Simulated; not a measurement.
# SiS2 (I-42d): how the settings move a calculation

Question: which choices in the input matter for SiS2 (I-42d)?

Method: reference: DFT PBE, scalar-relativistic, plane waves, PAW.

1 further run of the same task is left out (set aside as unsound or not needed). Runs told in other sessions of the task aren't counted.

**1. Starting point**

It takes space group I-42d (No. 122, tetragonal). The conventional cell has a = 5.420 Å, b = 5.420 Å, c = 8.718 Å, α = 90.00°, β = 90.00°, γ = 90.00°. Si (site symmetry -4) is surrounded by 4 S at 2.13 Å. S (site symmetry 2) is surrounded by 2 Si at 2.13 Å.

As a file:

```cif
data_structure
_symmetry_space_group_name_H-M 'I-42d'
_symmetry_Int_Tables_number 122
_cell_length_a 5.4200
_cell_length_b 5.4200
_cell_length_c 8.7180
_cell_angle_alpha 90.000
_cell_angle_beta 90.000
_cell_angle_gamma 90.000
_cell_volume 256.10
loop_
_atom_site_label
_atom_site_type_symbol
_atom_site_symmetry_multiplicity
_atom_site_Wyckoff_symbol
_atom_site_fract_x
_atom_site_fract_y
_atom_site_fract_z
_atom_site_occupancy
Si1 Si 4 a 0.00000 0.00000 0.00000 1
S1 S 8 d 0.22720 0.25000 0.12500 1
```

**2. Baseline**

The input, input.yaml:

```yaml
crystal:
  lattice:
    - [-2.7099998053, 2.7099998053, 4.3589996868]
    - [2.7099998053, -2.7099998053, 4.3589996868]
    - [2.7099998053, 2.7099998053, -4.3589996868]
  atoms:
    - { symbol: Si, position: [0.0, 0.0, 0.0] }
    - { symbol: Si, position: [0.75, 0.25, 0.5] }
    - { symbol: S, position: [0.375, 0.3522, 0.4772] }
    - { symbol: S, position: [0.6478, 0.125, 0.0228] }
    - { symbol: S, position: [0.875, 0.8978, 0.5228] }
    - { symbol: S, position: [0.1022, 0.625, 0.9772] }
basis:
  ecutwfc: 420
  ecutrho_ratio: 4
kpoints:
  mp_grid: { grid: [6, 6, 6] }
hamiltonian:
  xc: pbe
scf:
  occupations: { method: gaussian, width: 0.05 }
output:
  forces: true
  stress: true
  eigenvalues: true
relax:
  f_tol: 0.015
  max_steps: 40
  cell: { stress_tol: 0.15, fix: [volume] }
```

On the command line:

```sh
$ dft run input.yaml --threads 4 --pin off --max-ram 8192MiB --backend cpu --events-out ev --progress --plain --runs-dir out
```

Excerpt of the output:

```text
[...]
Basis set: ecut = 420 eV, 2495 PW (Γ), exchange–correlation on 80×80×80 points (8 copies of the dense FFT grid, shifted against one another)
[...]
k-points: 30 of 216 (time reversal used)
[...]
SCF iter   1: F=—  HF=-4883.561584 eV  |F-HF|=—  |Δ(HF+E_count)|=         —  Δρ=1.21e-3  dr2=1.03e-3  ethr=1.77e-3  ⟨swp⟩=7.8  Hψ=4122  notcnv=0
preconditioner: auto → none  [insulator: Δε(μ)=2.962 eV  Ē_g=10.106 eV  σ=0.050 eV  W_gap=1.00  n_scr=14 (ndim 8)  ℏωp=18.6 eV  f_vac=0.000  D(μ)=0.00/eV (n_scr^D=0)  ε∞_Penn≈4.4]
SCF iter   2: F=—  HF=-4883.559334 eV  |F-HF|=—  |Δ(HF+E_count)|=   2.25e-3  Δρ=6.51e-4  dr2=3.53e-4  ethr=3.20e-6  ⟨swp⟩=2.4  Hψ=1429  notcnv=0  defer=6
[...]
relax step   1: F+E_penalty+E_count = -4883.55982367 eV  Δ(F+E_penalty+E_count) = +0.000e0 eV  max|allowed force component| = 2.291e-1 eV/Å  Δτ_max = 0.0000 Å  P = +3.414 GPa  Ω = 128.052 Å³  fix = [volume]  reactions: volume +3.414 GPa  (6 SCF iters, dr2 thre
[...]
relax step   2: F+E_penalty+E_count = -4883.56811898 eV  Δ(F+E_penalty+E_count) = -8.295e-3 eV  max|allowed force component| = 4.732e-2 eV/Å  Δτ_max = 0.0148 Å  P = +2.575 GPa  Ω = 128.052 Å³  energy of the carried Pulay correction = +5.481e-17 eV  fix = [volu
[...]
relax step   3: F+E_penalty+E_count = -4883.56850059 eV  Δ(F+E_penalty+E_count) = -3.816e-4 eV  max|allowed force component| = 6.088e-4 eV/Å  Δτ_max = 0.0041 Å  P = +2.358 GPa  Ω = 128.052 Å³  energy of the carried Pulay correction = +2.741e-18 eV  fix = [volu
[...]
SCF iter   6: F=-4883.568501 eV  HF=-4883.568501 eV  |F-HF|=0.00e0  |Δ(HF+E_count)|=    0.00e0  Δρ=5.67e-8  dr2=2.58e-12  ethr=1.00e-12  ⟨swp⟩=1.0  Hψ=660  notcnv=0
SCF iter   7: F=-4883.568501 eV  HF=-4883.568501 eV  |F-HF|=9.09e-13  |Δ(HF+E_count)|=    0.00e0  Δρ=2.36e-8  dr2=4.48e-13  ethr=1.00e-12  ⟨swp⟩=1.7  Hψ=1567  notcnv=0
[...]
relax step   4: F+E_penalty+E_count = -4883.56850055 eV  Δ(F+E_penalty+E_count) = +3.153e-8 eV  max|allowed force component| = 6.091e-4 eV/Å  Δτ_max = 0.0000 Å  P = +2.357 GPa  Ω = 128.052 Å³  fix = [volume]  reactions: volume +2.357 GPa  stress off target by 
[...]
SCF converged after 7 iterations
Free energy (F): -4883.568501 eV
[...]
E sigma→0 (E₀):  -4883.568501 eV
Fermi energy:    5.575600 eV
[...]
  P = ⅓ Tr σ = 2.3575 GPa (23.575 kbar)
[...]
--- Relaxed structure (3 steps of the walk, 3 accepted, 1 SCFs on fresh bases) ---
[...]
```

Wall time 7.6 s (4 threads of Arm Neoverse V2, shared host); peak memory 0.42 GiB.

**3. Changing settings: xc revpbe**

The input, input.yaml:

```yaml
crystal:
  lattice:
    - [-2.710235256422, 2.710235256422, 4.358242345325]
    - [2.710235256422, -2.710235256422, 4.358242345325]
    - [2.710235256422, 2.710235256422, -4.358242345325]
  atoms:
    - { symbol: Si, position: [2.667164207577e-20, -5.334328415154e-20, -2.667164207577e-20] }
    - { symbol: Si, position: [0.75, 0.25, 0.5] }
    - { symbol: S, position: [0.375, 0.3556800451495, 0.4806800451495] }
    - { symbol: S, position: [0.6443199548505, 0.125, 0.01931995485048] }
    - { symbol: S, position: [0.875, 0.8943199548505, 0.5193199548505] }
    - { symbol: S, position: [0.1056800451495, 0.625, 0.9806800451495] }
basis:
  ecutwfc: 420
  ecutrho_ratio: 4
kpoints:
  mp_grid: { grid: [6, 6, 6] }
hamiltonian:
  xc: revpbe
scf:
  occupations: { method: gaussian, width: 0.05 }
output:
  forces: true
  stress: true
```

On the command line:

```sh
$ dft run input.yaml --threads 4 --pin off --max-ram 8192MiB --backend cpu --events-out ev --progress --plain --runs-dir out
```

Output, shortened:

```text
Warning: RAYON_NUM_THREADS=4 ignored (pool sized by the plan → 4); use --threads N
[...]
Pseudopotentials: kind: paw
Pseudopotential: Si, paw, valence charge 4, recommended cutoff 420 eV (normal), Si.paw
Pseudopotential: S, paw, valence charge 6, recommended cutoff 420 eV (normal), S.paw
Functional definition: revPBE
[...]
Crystal: 6 atoms, lattice volume = 128.052 Å³
Basis set: ecut = 420 eV, 2495 PW (Γ), exchange–correlation on 80×80×80 points (8 copies of the dense FFT grid, shifted against one another)
Bands: 22, of which v1, the nominal top of the filled ones, is band 16 counted from 1 (15 counted from 0)
Symmetry: 8 space group operations
Space group: I-42d (ITA 122), of the structure as read, at distance tolerance 5.0e-5 Å
k-points: 30 of 216 (time reversal used)
[...]
SCF iter   1: F=—  HF=-4897.932857 eV  |F-HF|=—  |Δ(HF+E_count)|=         —  Δρ=2.09e-3  dr2=4.16e-3  ethr=1.77e-3  ⟨swp⟩=7.9  Hψ=4127  notcnv=0
[...]
SCF iter   6: F=-4897.932402 eV  HF=-4897.932402 eV  |F-HF|=2.28e-9  |Δ(HF+E_count)|=   5.22e-8  Δρ=3.42e-6  dr2=1.89e-8  ethr=3.13e-10  ⟨swp⟩=4.6  Hψ=2229  notcnv=0
[...]
SCF converged after 6 iterations
Free energy (F): -4897.932402 eV
[...]
E sigma→0 (E₀):  -4897.932402 eV
Fermi energy:    5.681652 eV
[...]
--- Forces (eV/Å), atoms counted from 1 ---
  atom   1  Si     0.00000000    -0.00000000     0.00000000
  atom   2  Si     0.00000000    -0.00000000     0.00000000
  atom   3  S      0.02173571    -0.00000000     0.00000000
  atom   4  S      0.00000000    -0.02173571     0.00000000
  atom   5  S     -0.02173571    -0.00000000     0.00000000
  atom   6  S      0.00000000     0.02173571    -0.00000000
[...]
--- Stress (GPa, compression-positive) ---
        3.810144       0.000000      -0.000000
       -0.000000       3.810144       0.000000
       -0.000000       0.000000       3.843612
  P = ⅓ Tr σ = 3.8213 GPa (38.213 kbar)
```

Wall time 1.5 s (4 threads of Arm Neoverse V2, shared host); peak memory 0.39 GiB.

After a change of functional the difference of the totals has no physical meaning; the pressure goes from 2.4 to 3.8 GPa, the gap on the mesh goes from 2.91 to 2.99 eV and the largest force goes from 0.00 to 0.02 eV/Å. At this fixed cell a higher pressure means that this functional prefers a larger volume than the reference.

**4. Changing settings: mp_grid.shift [0.5, 0.5, 0.5]**

The input, input.yaml:

```yaml
crystal:
  lattice:
    - [-2.710235256422, 2.710235256422, 4.358242345325]
    - [2.710235256422, -2.710235256422, 4.358242345325]
    - [2.710235256422, 2.710235256422, -4.358242345325]
  atoms:
    - { symbol: Si, position: [2.667164207577e-20, -5.334328415154e-20, -2.667164207577e-20] }
    - { symbol: Si, position: [0.75, 0.25, 0.5] }
    - { symbol: S, position: [0.375, 0.3556800451495, 0.4806800451495] }
    - { symbol: S, position: [0.6443199548505, 0.125, 0.01931995485048] }
    - { symbol: S, position: [0.875, 0.8943199548505, 0.5193199548505] }
    - { symbol: S, position: [0.1056800451495, 0.625, 0.9806800451495] }
basis:
  ecutwfc: 420
  ecutrho_ratio: 4
kpoints:
  mp_grid: { grid: [6, 6, 6], shift: [0.5, 0.5, 0.5] }
hamiltonian:
  xc: pbe
scf:
  occupations: { method: gaussian, width: 0.05 }
output:
  forces: true
  stress: true
```

On the command line:

```sh
$ dft run input.yaml --threads 4 --pin off --max-ram 8192MiB --backend cpu --events-out ev --progress --plain --runs-dir out
```

Output:

```text
Warning: RAYON_NUM_THREADS=4 ignored (pool sized by the plan → 4); use --threads N
Engine: dft, aarch64-unknown-linux-gnu
[... 3 set-up lines as earlier in the session ...]
Functional definition: PBE
  parameter kappa = 0.804
  parameter beta = 0.06672455060314922
  exchange = pbe_x(kappa = kappa, mu = beta*pi^2/3)
  correlation = pbe_c(beta = beta)
Crystal: 6 atoms, lattice volume = 128.052 Å³
Basis set: ecut = 420 eV, 2495 PW (Γ), exchange–correlation on 80×80×80 points (8 copies of the dense FFT grid, shifted against one another)
Bands: 22, of which v1, the nominal top of the filled ones, is band 16 counted from 1 (15 counted from 0)
[... 2 set-up lines as earlier in the session ...]
k-points: 28 of 216 (time reversal used)
Non-local potential: Si, projectors of the file, l = 0: 2, l = 1: 2, l = 2: 2
Non-local potential: S, projectors of the file, l = 0: 2, l = 1: 2, l = 2: 2
PAW form: soft (Blöchl's): semilocal exchange-correlation on the pseudo side does not see the compensation charge
PAW one-centre angular grid: Si, 110 points (default); XC on 64 Gauss nodes
PAW one-centre angular grid: S, 110 points (default); XC on 64 Gauss nodes
Initial density: superposition of atomic densities (neutral atoms: chi_scale 0, normalization atom), corrected by the library's trained network
Initial wavefunctions: pseudopotential atomic-orbital guess
Functional: x = pbe(κ = 0.804, μ = 0.2195149727645171), c = pbe(β = 0.06672455060314922)
SCF iter   1: F=—  HF=-4883.569528 eV  |F-HF|=—  |Δ(HF+E_count)|=         —  Δρ=1.21e-3  dr2=1.06e-3  ethr=1.77e-3  ⟨swp⟩=7.8  Hψ=3836  notcnv=0
preconditioner: auto → none  [insulator: Δε(μ)=3.097 eV  Ē_g=10.037 eV  σ=0.050 eV  W_gap=1.00  n_scr=14 (ndim 8)  ℏωp=18.6 eV  f_vac=0.000  D(μ)=0.00/eV (n_scr^D=0)  ε∞_Penn≈4.4]
SCF iter   2: F=—  HF=-4883.568035 eV  |F-HF|=—  |Δ(HF+E_count)|=   1.49e-3  Δρ=6.50e-4  dr2=3.72e-4  ethr=3.31e-6  ⟨swp⟩=2.1  Hψ=1285  notcnv=0  defer=6
SCF iter   3: F=—  HF=-4883.568358 eV  |F-HF|=—  |Δ(HF+E_count)|=   3.23e-4  Δρ=2.43e-4  dr2=3.50e-5  ethr=1.16e-6  ⟨swp⟩=2.0  Hψ=884  notcnv=0  defer=1
automatic band count: iteration 3 solves 21 bands in place of 22: the levels show a gap, and the empty bands left out lie too high to hold charge; the band table lists the bands solved (type scf.n_extra_bands for more)
SCF iter   4: F=—  HF=-4883.568497 eV  |F-HF|=—  |Δ(HF+E_count)|=   1.39e-4  Δρ=6.50e-5  dr2=4.80e-6  ethr=1.10e-7  ⟨swp⟩=2.1  Hψ=935  notcnv=0  defer=1
iter 5 did not close the SCF: its close was put off for the readings that it lacked (scf_convergence_deferred on its scf_iter line)
SCF iter   5: F=-4883.568504 eV  HF=-4883.568504 eV  |F-HF|=3.91e-8  |Δ(HF+E_count)|=   6.55e-6  Δρ=7.44e-6  dr2=5.09e-8  ethr=1.50e-8  ⟨swp⟩=2.0  Hψ=890  notcnv=0  defer=1
SCF iter   6: F=-4883.568504 eV  HF=-4883.568504 eV  |F-HF|=5.87e-10  |Δ(HF+E_count)|=   6.34e-8  Δρ=7.81e-7  dr2=6.39e-10  ethr=1.59e-10  ⟨swp⟩=3.0  Hψ=2371  notcnv=0
SCF 1 converged in 6 iterations: F = -4883.568504 eV  dr2 = 6.39e-10
SCF converged after 6 iterations
Free energy (F): -4883.568504 eV
Harris-Foulkes:  -4883.568504 eV  (|F-HF|=5.87e-10)
Internal energy: -4883.568504 eV  (E = F + TS)
E sigma→0 (E₀):  -4883.568504 eV
Fermi energy:    5.621059 eV
--- Per-component energies (eV) ---
  E_band       = -38.637126
  E_kinetic    = 513.545619
  E_local      = -648.765741  (includes V_loc(G=0)·N_el)
  E_nonlocal   = 164.103896
  E_hartree    = 201.249252
  E_xc         = -500.254460
  E_vxc        = -445.092242  (∫ρ·V_xc dr)
  E_paw        = -3426.831023  (= ΣΔE_a)
  E_vpaw       = -24.927224  (= ΣTr[D̂ρ^β])
  E_aug_tail   = 0.000017  (compensation charges beyond the density's cutoff)
  E_ewald      = -1186.616065
  E_smearing   = -0.000000  (= −TS)
  E_closure    = 0.000000  (closes the sum)
  Σ components = -4883.568504   (vs F -4883.568504, Δ=0.00e0)
--- Forces (eV/Å), atoms counted from 1 ---
  atom   1  Si     0.00000000    -0.00000000     0.00000000
  atom   2  Si     0.00000000    -0.00000000     0.00000000
  atom   3  S      0.00061647    -0.00000000    -0.00000000
  atom   4  S      0.00000000    -0.00061647     0.00000000
  atom   5  S     -0.00061647    -0.00000000     0.00000000
  atom   6  S     -0.00000000     0.00061647     0.00000000
  max |Σ_I F_I| component: 1.35e-16 eV/Å
--- Stress (GPa, compression-positive) ---
        2.349311       0.000000      -0.000000
       -0.000000       2.349311       0.000000
       -0.000000       0.000000       2.374003
  P = ⅓ Tr σ = 2.3575 GPa (23.575 kbar)
```

It took 1.6 s on 4 threads of Arm Neoverse V2, shared host; peak memory 0.38 GiB.

Changing the k-point mesh moves the energy by 0.0 meV/atom, and the gap on the mesh goes from 2.91 to 3.10 eV. The energy is not variational in the mesh, so the sign tells nothing. A gap read on a mesh depends on which points the mesh holds, and a coarse mesh shifts the density too.

**5. Changed: xc lda**

The input, input.yaml:

```yaml
crystal:
  lattice:
    - [-2.710235256422, 2.710235256422, 4.358242345325]
    - [2.710235256422, -2.710235256422, 4.358242345325]
    - [2.710235256422, 2.710235256422, -4.358242345325]
  atoms:
    - { symbol: Si, position: [2.667164207577e-20, -5.334328415154e-20, -2.667164207577e-20] }
    - { symbol: Si, position: [0.75, 0.25, 0.5] }
    - { symbol: S, position: [0.375, 0.3556800451495, 0.4806800451495] }
    - { symbol: S, position: [0.6443199548505, 0.125, 0.01931995485048] }
    - { symbol: S, position: [0.875, 0.8943199548505, 0.5193199548505] }
    - { symbol: S, position: [0.1056800451495, 0.625, 0.9806800451495] }
basis:
  ecutwfc: 420
  ecutrho_ratio: 4
kpoints:
  mp_grid: { grid: [6, 6, 6] }
hamiltonian:
  xc: lda
scf:
  occupations: { method: gaussian, width: 0.05 }
output:
  forces: true
  stress: true
```

On the command line:

```sh
$ dft run input.yaml --threads 4 --pin off --max-ram 8192MiB --backend cpu --events-out ev --progress --plain --runs-dir out
```

Output, shortened:

```text
Warning: RAYON_NUM_THREADS=4 ignored (pool sized by the plan → 4); use --threads N
[...]
[... 3 set-up lines as earlier in the session ...]
Functional definition: SPW92
[...]
Crystal: 6 atoms, lattice volume = 128.052 Å³
Basis set: ecut = 420 eV, 2495 PW (Γ)
Bands: 22, of which v1, the nominal top of the filled ones, is band 16 counted from 1 (15 counted from 0)
[... 2 set-up lines as earlier in the session ...]
k-points: 30 of 216 (time reversal used)
[...]
SCF iter   1: F=—  HF=-4699.259262 eV  |F-HF|=—  |Δ(HF+E_count)|=         —  Δρ=5.16e-3  dr2=2.90e-2  ethr=1.77e-3  ⟨swp⟩=7.5  Hψ=3991  notcnv=0
[...]
SCF iter   6: F=-4699.252046 eV  HF=-4699.252046 eV  |F-HF|=1.51e-8  |Δ(HF+E_count)|=   1.64e-8  Δρ=3.01e-6  dr2=1.97e-8  ethr=3.13e-10  ⟨swp⟩=5.0  Hψ=2320  notcnv=0
[...]
SCF converged after 6 iterations
Free energy (F): -4699.252046 eV
[...]
E sigma→0 (E₀):  -4699.252046 eV
Fermi energy:    5.292372 eV
[...]
--- Forces (eV/Å), atoms counted from 1 ---
  atom   1  Si     0.00000000    -0.00000000    -0.00000000
  atom   2  Si    -0.00000000    -0.00000000     0.00000000
  atom   3  S     -0.16335144    -0.00000000     0.00000000
  atom   4  S     -0.00000000     0.16335144     0.00000000
  atom   5  S      0.16335144    -0.00000000    -0.00000000
  atom   6  S     -0.00000000    -0.16335144     0.00000000
[...]
--- Stress (GPa, compression-positive) ---
       -1.751280       0.000000      -0.000000
        0.000000      -1.751280       0.000000
       -0.000000       0.000000      -1.627803
  P = ⅓ Tr σ = -1.7101 GPa (-17.101 kbar)
```

Run time: 1.5 s. Hardware: 4 threads of Arm Neoverse V2, shared host; peak memory 0.36 GiB.

A change of functional puts the total energy on another scale; the pressure goes from 2.4 to -1.7 GPa, the gap on the mesh goes from 2.91 to 2.71 eV and the largest force goes from 0.00 to 0.16 eV/Å. At this fixed cell a lower pressure means that this functional prefers a smaller volume than the reference.

**6. Side by side**

```tsv
run	ending	energy change	pressure (GPa)	gap (eV)	force (eV/Å)	cycles	time
reference	converged	0	2.4	2.91	0.00	-	7.6 s
1: xc revpbe	converged	not comparable	3.8	2.99	0.02	6	1.5 s
2: mp_grid.shift [0.5, 0.5, 0.5]	converged	0.0 meV/atom	2.4	3.10	0.00	6	1.6 s
3: xc lda	converged	not comparable	-1.7	2.71	0.16	6	1.5 s
```

**Reading.** «mp_grid.shift [0.5, 0.5, 0.5]» leaves the energy as it was. The pressure spans -1.7 to 3.8 GPa over the reference and the converged variants. The gap spans 2.71 to 3.10 eV over the reference and the converged variants (gaps read on unlike meshes, which can miss the band edges).

The gaps are Kohn-Sham values of a semilocal functional, not quasiparticle or optical gaps. Such gaps usually fall short of the measured ones.
